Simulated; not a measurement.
# SrFe2As2: relaxation and properties, part 3 of 4

Aim: for SrFe2As2, relax cell and atoms and see whether it has a gap, which orbitals make up the states near it and how charge is shared.

DFT r2SCAN, scalar-relativistic, plane waves, PAW. The steps go on from the part before.

### Step 4. Full relaxation

Input file input.yaml:

```yaml
crystal:
  lattice:
    - [0.0, 2.7648509491, 6.4030597305]
    - [2.7649835282, 0.0, 6.4030597305]
    - [2.7649835282, 2.7648509491, 0.0]
  atoms:
    - { symbol: Sr, position: [0.0, 0.0, 0.0] }
    - { symbol: Fe, position: [0.75, 0.75, 0.75], spin: 3.32 }
    - { symbol: Fe, position: [0.25, 0.25, 0.25], spin: 3.32 }
    - { symbol: As, position: [0.3678931945, 0.3678931945, 0.6321068055] }
    - { symbol: As, position: [0.6321068055, 0.6321068055, 0.3678931945] }
basis:
  ecutwfc: 500
kpoints:
  mp_grid: { grid: [10, 10, 10] }
hamiltonian:
  xc: r2scan
scf:
  occupations: { method: gaussian, width: 0.1 }
output:
  forces: true
  stress: true
  eigenvalues: true
  populations: true
magnetization:
  spin_polarized: true
relax:
  adjacent_minimum: "off"
  f_tol: 0.005
  max_steps: 80
  cell: { stress_tol: 0.05 }
```

The run is started by

```
dft run input.yaml --threads 1 --pin off --max-ram 2560MiB --backend cpu --events-out ev --progress --plain --runs-dir out
```

The log of the run:

```text
Warning: 8 symmetry operations that the atoms keep within the bar at which the run's group was sought (crystal.symmetry.tolerance 1.0e-5, or twice it) were not taken beside the 8 unitary ones that the detection took (of a slab, those that keep its plane). If the more symmetric cell is meant, write the vectors of crystal.lattice to more decimals, or, with the positions in fractional coordinates, give it by lengths and angles (which lays the cell in the standard orientation, to which the deck's other Cartesian keys then refer), with the lengths that are meant to be equal typed equal, the angles likewise, and each angle that the symmetry fixes typed at its exact value (of a frozen-density pass: in the run whose state it reads). The detection then takes those 8 too, where the atoms keep them as a group. The lattice (crystal.lattice as typed, or as saved on a frozen-density pass laid at its state's geometry) misses each of them by more than the tolerance, the farthest off changing a squared length by the fraction 9.6e-5. The run does not impose them: its cell is that one, or, where this deck is also told that its lattice was moved onto its group, that cell laid onto the operations that were taken. If the cell is strained on purpose, what lies past the tolerance is rightly left out.
Warning: RAYON_NUM_THREADS=1 ignored (pool sized by the plan → 1); use --threads N
Engine: dft, x86_64-unknown-linux-gnu
Pseudopotentials: kind: paw
Pseudopotential: Sr, paw, valence charge 10, recommended cutoff 500 eV (meta_gga), Sr.paw
Pseudopotential: Fe, paw, valence charge 16, recommended cutoff 500 eV (meta_gga), Fe.paw
Pseudopotential: As, paw, valence charge 15, recommended cutoff 500 eV (meta_gga), As.paw
Functional definition: r2SCAN
  parameter k0 = 0.174
  parameter k1 = 0.065
  parameter a1 = 4.9479
  exchange = r2scan_x(k0 = k0, k1 = k1, a1 = a1)
  correlation = r2scan_c
Crystal: 5 atoms, lattice volume = 97.900 Å³
Basis set: ecut = 500 eV, 2495 PW (Γ), exchange–correlation on 216×216×120 points (64 copies of the dense FFT grid, shifted against one another)
Bands: 48, of which v1, the nominal top of the filled ones, is band 36 counted from 1 (35 counted from 0)
Symmetry: 8 space group operations
Space group: Fmmm (ITA 69), of the structure as read, at distance tolerance 4.6e-5 Å
Magnetic group: BNS 69.521 (UNI 619), of the structure as read, at distance tolerance 4.6e-5 Å
k-points: 171 of 1000
Non-local potential: Sr, projectors of the file, l = 0: 3, l = 1: 2, l = 2: 2
Non-local potential: Fe, projectors of the file, l = 0: 3, l = 1: 2, l = 2: 3, l = 3: 1
Non-local potential: As, projectors of the file, l = 0: 2, l = 1: 2, l = 2: 3, l = 3: 1
PAW form: soft (Blöchl's): semilocal exchange-correlation on the pseudo side does not see the compensation charge
PAW frozen core: Sr, regenerated for the run's functional (the file was generated under x = pbe(κ = 0.804, μ = 0.2195149727645171), c = pbe(β = 0.06672455060314922))
PAW frozen core: Fe, regenerated for the run's functional (the file was generated under x = pbe(κ = 0.804, μ = 0.2195149727645171), c = pbe(β = 0.06672455060314922))
PAW frozen core: As, regenerated for the run's functional (the file was generated under x = pbe(κ = 0.804, μ = 0.2195149727645171), c = pbe(β = 0.06672455060314922))
PAW one-centre angular grid: Sr, 302 points (default); XC on 160 Gauss nodes
PAW one-centre angular grid: Fe, 590 points (default); XC on 160 Gauss nodes
PAW one-centre angular grid: As, 590 points (default); XC on 160 Gauss nodes
Initial density: superposition of atomic densities (chi_scale 0.1, normalization cell, long waves kept (reshape's long-wave potential 0.04 eV rms))
Starting moments: Σ|m| = 6.64 μB on 2 of 5 sites
Initial wavefunctions: pseudopotential atomic-orbital guess
Functional: x = r2scan, c = r2scan; τ floored in thin density (d = 2e-4 eV/Å³)
iter 1 solved again at ethr=2.78e-3 eV; its pass at ethr=3.10e-3 eV (dr2=2.00e0 eV) is discarded
SCF iter   1: F=—  HF=-22258.036240 eV  |F-HF|=—  |Δ(HF+E_count)|=         —  Δρ=3.06e-2 (↑1.91e-2 ↓3.06e-2)  dr2=2.09e0  dr2_τ=2.08e-2  dr2_m=2.55e-1  M=6.501 μB ∫|m|=6.841 μB  β_m=1.00  ethr=2.78e-3  ⟨swp⟩=2.0  Hψ=97866  notcnv=0
Mixer restart at iter 1: flushing history
preconditioner: auto → Kerker (q_TF=auto, 2.592 Å⁻¹)  [metal: Δε(μ)=0.017 eV  Ē_g=10.622 eV  σ=0.100 eV  W_gap=0.10  n_scr=32 (ndim 8)  ℏωp=21.9 eV  f_vac=0.000  D(μ)=2.54/eV (n_scr^D=12)]
spin=Collinear: Kerker preconditioning applied to the charge; magnetization (m = ρ↑ − ρ↓) channel mixes plain (no charge-response kernel on spin).
SCF iter   2: F=—  HF=-22258.165985 eV  |F-HF|=—  |Δ(HF+E_count)|=   1.30e-1  Δρ=1.47e-2 (↑1.38e-2 ↓1.47e-2)  dr2=1.04e0  dr2_τ=2.47e-3  dr2_m=6.50e-3  M=6.460 μB ∫|m|=6.924 μB  β_m=1.00  ethr=2.78e-3  ⟨swp⟩=2.4  Hψ=24127  notcnv=0  defer=1263  κ⁻¹=1.0e0(r=1)
SCF iter   3: F=—  HF=-22258.504836 eV  |F-HF|=—  |Δ(HF+E_count)|=   3.39e-1  Δρ=1.04e-2 (↑9.38e-3 ↓1.04e-2)  dr2=4.50e-1  dr2_τ=2.62e-3  dr2_m=4.47e-3  M=6.395 μB ∫|m|=6.900 μB  β_m=1.00  ethr=1.44e-3  ⟨swp⟩=2.2  Hψ=21412  notcnv=0  defer=1778  κ⁻¹=9.8e-2(r=2)
SCF iter   4: F=—  HF=-22258.805518 eV  |F-HF|=—  |Δ(HF+E_count)|=   3.01e-1  Δρ=4.16e-3 (↑3.68e-3 ↓4.16e-3)  dr2=9.06e-2  dr2_τ=2.82e-4  dr2_m=1.00e-3  M=6.248 μB ∫|m|=6.740 μB  β_m=1.00  ethr=6.25e-4  ⟨swp⟩=3.5  Hψ=32674  notcnv=0  defer=1778  κ⁻¹=1.1e-2(r=3)
SCF iter   5: F=—  HF=-22258.820842 eV  |F-HF|=—  |Δ(HF+E_count)|=         —  Δρ=4.61e-3 (↑2.66e-3 ↓4.61e-3)  dr2=7.63e-2  dr2_τ=1.97e-4  dr2_m=3.93e-3  M=6.132 μB ∫|m|=6.607 μB  β_m=1.00  ethr=1.26e-4  ⟨swp⟩=1.8  Hψ=20263  notcnv=0  defer=1777
Mixer restart at iter 5: flushing history
SCF iter   6: F=—  HF=-22258.816800 eV  |F-HF|=—  |Δ(HF+E_count)|=   4.04e-3  Δρ=2.72e-3 (↑2.36e-3 ↓2.72e-3)  dr2=4.90e-2  dr2_τ=9.81e-5  dr2_m=2.41e-4  M=6.116 μB ∫|m|=6.590 μB  β_m=1.00  ethr=1.06e-4  ⟨swp⟩=1.0  Hψ=16432  notcnv=0  defer=1805  κ⁻¹=1.0e0(r=1)
SCF iter   7: F=—  HF=-22258.823518 eV  |F-HF|=—  |Δ(HF+E_count)|=   6.72e-3  Δρ=1.50e-3 (↑1.25e-3 ↓1.50e-3)  dr2=8.16e-3  dr2_τ=7.42e-5  dr2_m=1.73e-4  M=6.110 μB ∫|m|=6.573 μB  β_m=1.00  ethr=6.80e-5  ⟨swp⟩=2.0  Hψ=22314  notcnv=0  defer=1809  κ⁻¹=4.3e-2(r=2)
SCF iter   8: F=—  HF=-22258.826575 eV  |F-HF|=—  |Δ(HF+E_count)|=   3.06e-3  Δρ=1.11e-3 (↑7.61e-4 ↓1.11e-3)  dr2=2.72e-3  dr2_τ=3.67e-5  dr2_m=5.52e-5  M=6.126 μB ∫|m|=6.583 μB  β_m=1.00  ethr=1.13e-5  ⟨swp⟩=2.0  Hψ=30030  notcnv=0  defer=1809  κ⁻¹=7.7e-3(r=3)
SCF iter   9: F=—  HF=-22258.828881 eV  |F-HF|=—  |Δ(HF+E_count)|=   2.31e-3  Δρ=3.93e-4 (↑3.46e-4 ↓3.93e-4)  dr2=5.07e-4  dr2_τ=7.37e-6  dr2_m=3.11e-5  M=6.148 μB ∫|m|=6.603 μB  β_m=1.00  ethr=3.78e-6  ⟨swp⟩=2.0  Hψ=26209  notcnv=0  defer=1809  κ⁻¹=7.0e-4(r=4)
SCF iter  10: F=—  HF=-22258.829266 eV  |F-HF|=—  |Δ(HF+E_count)|=   3.85e-4  Δρ=2.16e-4 (↑2.16e-4 ↓2.07e-4)  dr2=1.61e-4  dr2_τ=1.25e-6  dr2_m=2.51e-6  M=6.147 μB ∫|m|=6.603 μB  β_m=1.00  ethr=7.04e-7  ⟨swp⟩=2.0  Hψ=28888  notcnv=0  defer=1806  κ⁻¹=4.0e-4(r=5)
SCF iter  11: F=—  HF=-22258.829364 eV  |F-HF|=—  |Δ(HF+E_count)|=   9.83e-5  Δρ=1.71e-4 (↑1.57e-4 ↓1.71e-4)  dr2=8.13e-5  dr2_τ=6.70e-7  dr2_m=9.76e-7  M=6.146 μB ∫|m|=6.601 μB  β_m=1.00  ethr=2.24e-7  ⟨swp⟩=2.0  Hψ=20873  notcnv=0  defer=1806  κ⁻¹=3.9e-4(r=6)
SCF iter  12: F=—  HF=-22258.829504 eV  |F-HF|=—  |Δ(HF+E_count)|=   1.40e-4  Δρ=9.33e-5 (↑8.09e-5 ↓9.33e-5)  dr2=2.79e-5  dr2_τ=1.19e-7  dr2_m=2.46e-7  M=6.140 μB ∫|m|=6.595 μB  β_m=1.00  ethr=1.13e-7  ⟨swp⟩=2.0  Hψ=28792  notcnv=0  defer=1806  κ⁻¹=2.1e-5(r=7)
SCF iter  13: F=—  HF=-22258.829508 eV  |F-HF|=—  |Δ(HF+E_count)|=   3.44e-6  Δρ=5.75e-5 (↑5.47e-5 ↓5.75e-5)  dr2=1.39e-5  dr2_τ=6.84e-8  dr2_m=4.86e-8  M=6.139 μB ∫|m|=6.594 μB  β_m=1.00  ethr=3.87e-8  ⟨swp⟩=2.0  Hψ=28726  notcnv=0  defer=1806  κ⁻¹=1.6e-5(r=8)
SCF iter  14: F=—  HF=-22258.829512 eV  |F-HF|=—  |Δ(HF+E_count)|=   4.44e-6  Δρ=2.40e-5 (↑2.40e-5 ↓1.91e-5)  dr2=1.23e-6  dr2_τ=1.24e-8  dr2_m=1.15e-7  M=6.140 μB ∫|m|=6.594 μB  β_m=1.00  ethr=1.93e-8  ⟨swp⟩=2.0  Hψ=28798  notcnv=0  defer=1806  κ⁻¹=1.8e-6(r=8)
SCF iter  15: F=—  HF=-22258.829513 eV  |F-HF|=—  |Δ(HF+E_count)|=   5.73e-7  Δρ=1.57e-5 (↑1.57e-5 ↓1.40e-5)  dr2=7.83e-7  dr2_τ=6.40e-9  dr2_m=9.26e-9  M=6.140 μB ∫|m|=6.594 μB  β_m=1.00  ethr=1.71e-9  ⟨swp⟩=2.0  Hψ=25003  notcnv=0  defer=1806  κ⁻¹=2.0e-5(r=8)
SCF iter  16: F=—  HF=-22258.829513 eV  |F-HF|=—  |Δ(HF+E_count)|=   3.99e-8  Δρ=8.03e-6 (↑5.85e-6 ↓8.03e-6)  dr2=1.46e-7  dr2_τ=1.20e-9  dr2_m=1.32e-8  M=6.139 μB ∫|m|=6.593 μB  β_m=1.00  ethr=1.09e-9  ⟨swp⟩=2.0  Hψ=28786  notcnv=0  defer=1806  κ⁻¹=2.1e-5(r=8)
SCF iter  17: F=—  HF=-22258.829513 eV  |F-HF|=—  |Δ(HF+E_count)|=   2.95e-8  Δρ=9.92e-6 (↑3.95e-6 ↓9.92e-6)  dr2=1.55e-7  dr2_τ=1.53e-9  dr2_m=1.70e-8  M=6.139 μB ∫|m|=6.593 μB  β_m=1.00  ethr=2.03e-10  ⟨swp⟩=2.0  Hψ=28817  notcnv=0  defer=1806  κ⁻¹=6.4e-5(r=8)
SCF iter  18: F=—  HF=-22258.829513 eV  |F-HF|=—  |Δ(HF+E_count)|=   9.48e-8  Δρ=4.53e-6 (↑2.32e-6 ↓4.53e-6)  dr2=2.97e-8  dr2_τ=5.17e-10  dr2_m=4.94e-9  M=6.139 μB ∫|m|=6.593 μB  β_m=1.00  ethr=2.03e-10  ⟨swp⟩=2.0  Hψ=28738  notcnv=0  defer=1806  κ⁻¹=4.4e-5(r=8)
SCF iter  19: F=—  HF=-22258.829513 eV  |F-HF|=—  |Δ(HF+E_count)|=   2.02e-8  Δρ=1.23e-6 (↑1.23e-6 ↓1.18e-6)  dr2=2.65e-9  dr2_τ=1.03e-10  dr2_m=1.91e-10  M=6.139 μB ∫|m|=6.593 μB  β_m=1.00  ethr=4.13e-11  ⟨swp⟩=2.0  Hψ=28785  notcnv=0  defer=1806  κ⁻¹=8.1e-6(r=8)
SCF iter  20: F=-22258.829513 eV  HF=-22258.829513 eV  |F-HF|=1.06e-8  |Δ(HF+E_count)|=   1.80e-8  Δρ=3.24e-6 (↑1.13e-6 ↓3.24e-6)  dr2=2.06e-8  dr2_τ=1.01e-10  dr2_m=1.26e-9  M=6.139 μB ∫|m|=6.594 μB  ethr=3.67e-12  ⟨swp⟩=8.6  Hψ=69770  notcnv=0
SCF 1 converged in 20 iterations: F = -22258.829513 eV  dr2 = 2.06e-8
relax step   1: F+E_penalty+E_count = -22258.82951285 eV  Δ(F+E_penalty+E_count) = +0.000e0 eV  max|allowed force component| = 6.514e-2 eV/Å  Δτ_max = 0.0000 Å  P = -0.313 GPa  Ω = 97.900 Å³  (20 SCF iters, dr2 threshold 1.00e-7 eV, accepted)
[... 17 lines left out ...]
relax step   2: F+E_penalty+E_count = -22258.83154952 eV  Δ(F+E_penalty+E_count) = -2.037e-3 eV  max|allowed force component| = 1.131e-2 eV/Å  Δτ_max = 0.0074 Å  P = -0.107 GPa  Ω = 97.860 Å³  energy of the carried Pulay correction = +1.897e-5 eV  (9 SCF iters, dr2 threshold 5.00e-7 eV, accepted)
[... 16 lines left out ...]
relax step   3: F+E_penalty+E_count = -22258.83217864 eV  Δ(F+E_penalty+E_count) = -6.291e-4 eV  max|allowed force component| = 3.998e-4 eV/Å  Δτ_max = 0.0024 Å  P = +0.107 GPa  Ω = 97.737 Å³  energy of the carried Pulay correction = +7.737e-5 eV  (10 SCF iters, dr2 threshold 1.11e-7 eV, accepted)
[... 14 lines left out ...]
relax step   4: F+E_penalty+E_count = -22258.83207923 eV  Δ(F+E_penalty+E_count) = +9.942e-5 eV  max|allowed force component| = 1.239e-2 eV/Å  Δτ_max = 0.0027 Å  P = -0.036 GPa  Ω = 97.989 Å³  energy of the carried Pulay correction = -4.207e-5 eV  (9 SCF iters, dr2 threshold 3.20e-8 eV, accepted)
[... 16 lines left out ...]
relax step   5: F+E_penalty+E_count = -22258.83215228 eV  Δ(F+E_penalty+E_count) = -7.306e-5 eV  max|allowed force component| = 8.615e-4 eV/Å  Δτ_max = 0.0019 Å  P = -0.004 GPa  Ω = 97.903 Å³  energy of the carried Pulay correction = -1.560e-6 eV  (11 SCF iters, dr2 threshold 9.60e-9 eV, accepted)
[... 19 lines left out ...]
relax step   6: F+E_penalty+E_count = -22258.83218122 eV  Δ(F+E_penalty+E_count) = -2.893e-5 eV  max|allowed force component| = 7.847e-4 eV/Å  Δτ_max = 0.0000 Å  P = -0.004 GPa  Ω = 97.903 Å³  stress off target by 6.09e-3 GPa  SCF on the basis re-selected at this cell (its energy is not comparable with the rows above)  (13 SCF iters)
basis re-selected at this cell: Δ(F+E_penalty+E_count) = -2.893e-5 eV, ΔP = -0.000 GPa vs the last step (what re-selecting the basis moved, of the pressure what is left beyond the Pulay correction that the steps carried, after the strain that the cell walked since its last selection, with what the two solves' SCF thresholds leave and, on support functions, any second-order correction that the steps lacked; it is no measure of the basis error at this ecutwfc). This SCF's stress stands 6.09e-3 GPa from its target on what of the cell is left free (relax.cell.stress_tol is 5.00e-2 GPa) and its largest allowed force component is 7.85e-4 eV/Å (relax.f_tol is 5.00e-3 eV/Å): within both
SCF converged after 13 iterations
Stability not checked: this state was not tested for a lower state beside it, because the mixer in use, unlike msr1, does not test its closes by its own steps (another_mixer; see scf.mixing.algorithm and scf.lower_state_search)
Magnetization: 6.1382 μB (39.0691 up, 32.9309 down)
Absolute magnetization: 6.5893 μB (∫|ρ↑−ρ↓|, with the PAW one-centre terms)
Spin contamination: 0.2789 ħ² per cell (⟨S²⟩ above its minimum at these occupations)
Per-site moments (μB) at R_I (Å): [(0.035272101740094805, 1.3380923709070751), (2.9805823373307625, 1.0170329452502722), (2.9805823373307625, 1.0170329452502722), (-0.0015746965781900785, 1.0170329452502724), (-0.0015746965781898983, 1.0170329452502722)]
Free energy (F): -22258.832181 eV
Harris-Foulkes:  -22258.832181 eV  (|F-HF|=7.28e-12)
Internal energy: -22258.818603 eV  (E = F + TS)
E sigma→0 (E₀):  -22258.825392 eV
Entropy (-TS):   -0.013578 eV (-2.716 meV/atom)
Fermi energy:    12.022987 eV
--- Per-component energies (eV) ---
  E_band       = -1184.209471
  E_kinetic    = 1146.616002
  E_local      = -10946.910687  (includes V_loc(G=0)·N_el)
  E_nonlocal   = -685.029571
  E_hartree    = 5095.299129
  E_xc         = -537.332315
  E_vxc        = -680.246540  (∫ρ·V_xc dr)
  E_paw        = -9173.350786  (= ΣΔE_a)
  E_vpaw       = -251.156913  (= ΣTr[D̂ρ^β])
  E_aug_tail   = 0.000526  (compensation charges beyond the density's cutoff)
  E_vtau       = 41.919671  (kinetic-family band-sum trace: ∫τ·v_τ [+ j·A + Jᵃ·Aᵃ] dr)
  E_ewald      = -7154.471099
  E_core_change = -3.639802  (= ΣΔE_core)
  E_smearing   = -0.013578  (= −TS)
  E_closure    = 0.000000  (closes the sum)
  Σ components = -22258.832181   (vs F -22258.832181, Δ=0.00e0)
--- Forces (eV/Å), atoms counted from 1 ---
  atom   1  Sr     0.00000000     0.00000000     0.00000000
  atom   2  Fe     0.00000000    -0.00000000    -0.00000000
  atom   3  Fe    -0.00000000     0.00000000     0.00000000
  atom   4  As     0.00000000     0.00000000    -0.00078472
  atom   5  As    -0.00000000    -0.00000000     0.00078472
  max |Σ_I F_I| component: 1.73e-18 eV/Å
--- Stress (GPa, compression-positive) ---
       -0.006085       0.000000      -0.000000
        0.000000      -0.006082       0.000000
       -0.000000       0.000000      -0.001075
  P = ⅓ Tr σ = -0.0044 GPa (-0.044 kbar)
--- Band table (eV; the first three rows and the last of 342) ---
  k-point 0 ↑: bands = ["-80.8852", "-80.8698", "-45.6689", "-45.6521", "-45.5771", "-45.5771", "-45.4991", "-45.4991", "-24.7652", "-23.9521", "-23.9521", "-23.9510", "-23.9510", "-23.9416", "-23.9390", "-23.9379", "-23.9373", "-23.9253", "-23.9247", "-6.2174", "-6.1151", "-6.1151", "-0.7903", "0.7845", "5.7742", "6.9046", "7.2123", "7.2123", "7.7266", "8.4988", "8.4988", "8.7174", "8.7867", "9.1783", "10.1985", "10.5203", "10.5203", "12.9917", "12.9917", "13.1927", "13.2723", "14.7192", "16.2003", "16.3852", "16.5696", "17.6237", "17.6237", "17.7021"]
[... 3 lines left out ...]
--- Relaxed structure (5 steps of the walk, 5 accepted, 1 SCFs on fresh bases) ---
  F+E_penalty+E_count = -22258.83218122 eV   max|allowed force component| = 7.847e-4 eV/Å   (the final SCF, on the basis selected at the relaxed cell)
  cell:  # Å, volume = 97.9031 Å³
    - [5.3269634145822994e-33, 2.7488120705849073, 6.478527694697921]
    - [2.7488121768674376, 2.1274018814109223e-18, 6.478527694697921]
    - [2.7488121768674376, 2.7488120705849073, 9.186153742902552e-19]
  atoms:
    - { symbol: Sr, position: [2.031907653126031e-20, 2.0319076531260317e-20, -2.0319076531260317e-20] }
    - { symbol: Fe, position: [0.75, 0.7499999999999998, 0.7500000000000001] }
    - { symbol: Fe, position: [0.25, 0.24999999999999997, 0.25] }
    - { symbol: As, position: [0.367068561461371, 0.3670685614613709, 0.6329314385386291] }
    - { symbol: As, position: [0.6329314385386291, 0.6329314385386289, 0.367068561461371] }
--- Löwdin populations: 5 sites ---
  site symbol       q [e]    m [muB]
     0     Sr      8.3919     0.0074
     1     Fe     15.3218     3.0035
     2     Fe     15.3218     3.0035
     3     As     16.0845     0.1047
     4     As     16.0845     0.1047
  spilling = 0.011049 (of n_electrons = 72.000000)
```

Wall time 12 min (1 thread of Intel Xeon 6975P-C (Granite Rapids), shared host); peak memory 1.9 GiB.

Relaxation path:

```csv
step,energy from step 1 (eV/cell),largest force component (eV/Å),pressure (GPa),volume (Å³)
1,0.0000,0.0651,-0.31,97.90
2,-0.0020,0.0113,-0.11,97.86
3,-0.0027,0.0004,0.11,97.74
4,-0.0026,0.0124,-0.04,97.99
5,-0.0026,0.0009,0.00,97.90
6,-0.0027,0.0008,0.00,97.90
```

Step 1 is the start. Step 6 repeats the geometry before it on a plane-wave basis chosen anew for that cell, so its energy need not be comparable with the rows above.

Lengths and angles in the start's conventional setting:

|  | before | after | change |
| --- | --- | --- | --- |
| a (Å) | 3.910 | 3.887 | -0.6 % |
| b (Å) | 3.910 | 3.887 | -0.6 % |
| c (Å) | 12.806 | 12.957 | +1.2 % |
| volume (Å³/atom) | 19.58 | 19.58 | 0.0 % |
| shortest distance (Å) | 2.470 | 2.466 | -0.2 % |
| space group (0.01 Å) | I4/mmm | I4/mmm | same |

By site:

```tsv
atom	moment in the atom's sphere (μB)	Löwdin electrons
Sr1	0.04	8.39
Fe2	2.98	15.32
Fe3	2.98	15.32
As4	0.00	16.08
As5	0.00	16.08
```

The Löwdin counts miss 0.80 of the 72 electrons, which the atomic orbitals do not span, so they are no charges.

[end of part 3 of 4]
